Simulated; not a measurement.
# CuI under changes of volume

One of the cells (28.515 Å³/atom); the others are scaled copies at fixed shape and fractional positions:

```
CELL_PARAMETERS angstrom
4.31000 0.00000 0.00000
-2.15500 3.73257 0.00000
0.00000 0.00000 7.09000
ATOMIC_POSITIONS crystal
I 0.66667 0.33333 0.88500
I 0.33333 0.66667 0.38500
Cu 0.66667 0.33333 0.50000
Cu 0.33333 0.66667 0.00000
```

Measurements of this composition are mostly on another form, of space group No. 216.

* Program: an electronic-structure code
* Functional: r2SCAN
* Potentials or basis: all-electron LAPW, scalar-relativistic
* Basis error allowed: 0.002 eV/atom
* k mesh: 7 × 7 × 4
* Occupations: fermi-dirac, width 0.05 eV
* Spin: no spin polarisation

```tsv
volume (Å³/atom)	energy over the lowest point (meV/atom)	pressure (GPa)	gap on the mesh (eV)	largest force (eV/Å)
26.804	1.82	1.0	1.77	0.216
27.374	0.00	0.0	1.71	0.189
27.945	1.42	-0.8	1.65	0.164
28.515	5.64	-1.6	1.59	0.141
29.085	12.40	-2.2	1.53	0.120
29.655	?	?	?	?
30.226	32.20	-3.3	1.43	0.083
```

Task: What does the run at 29.655 Å³/atom give?

Result: Energy over the lowest point 21.35 meV/atom; pressure -2.8 GPa; gap on the mesh 1.48 eV; largest force 0.101 eV/Å.

Worked out: A Birch-Murnaghan fit of order 3 (a polynomial in V^(-2/3)) to the other rows has its minimum at 27.40 Å³/atom with B0 = V·E''(V) = 43 GPa and B' = 5.1 at fixed shape and positions, which overstates the stiffness. It gives 21.32 meV/atom at 29.655 Å³/atom, against the run's 21.35, and -dE/dV = -2.8 GPa, against -2.8. A straight line through the other rows of the gap, of slope -2.86 eV per unit of ln V (its deformation potential), gives 1.48 eV, against the run's 1.48.

Energies are extrapolated to zero smearing.

Caveats: spin-orbit coupling is left out, which moves the levels of the heavy elements.

Cost: 7 timed runs behind this (r2SCAN single point; inputs of 4 atoms) took 16 to 17 s of wall time each (median 16 s), on 2 threads of Intel Xeon 6975P-C (Granite Rapids). Launch command: `dft run input.yaml --threads 2 --pin off --max-ram 8192MiB --backend cpu --events-out ev --progress --plain --runs-dir out`. The hosts were shared, so the times are rough. The program was a development build.
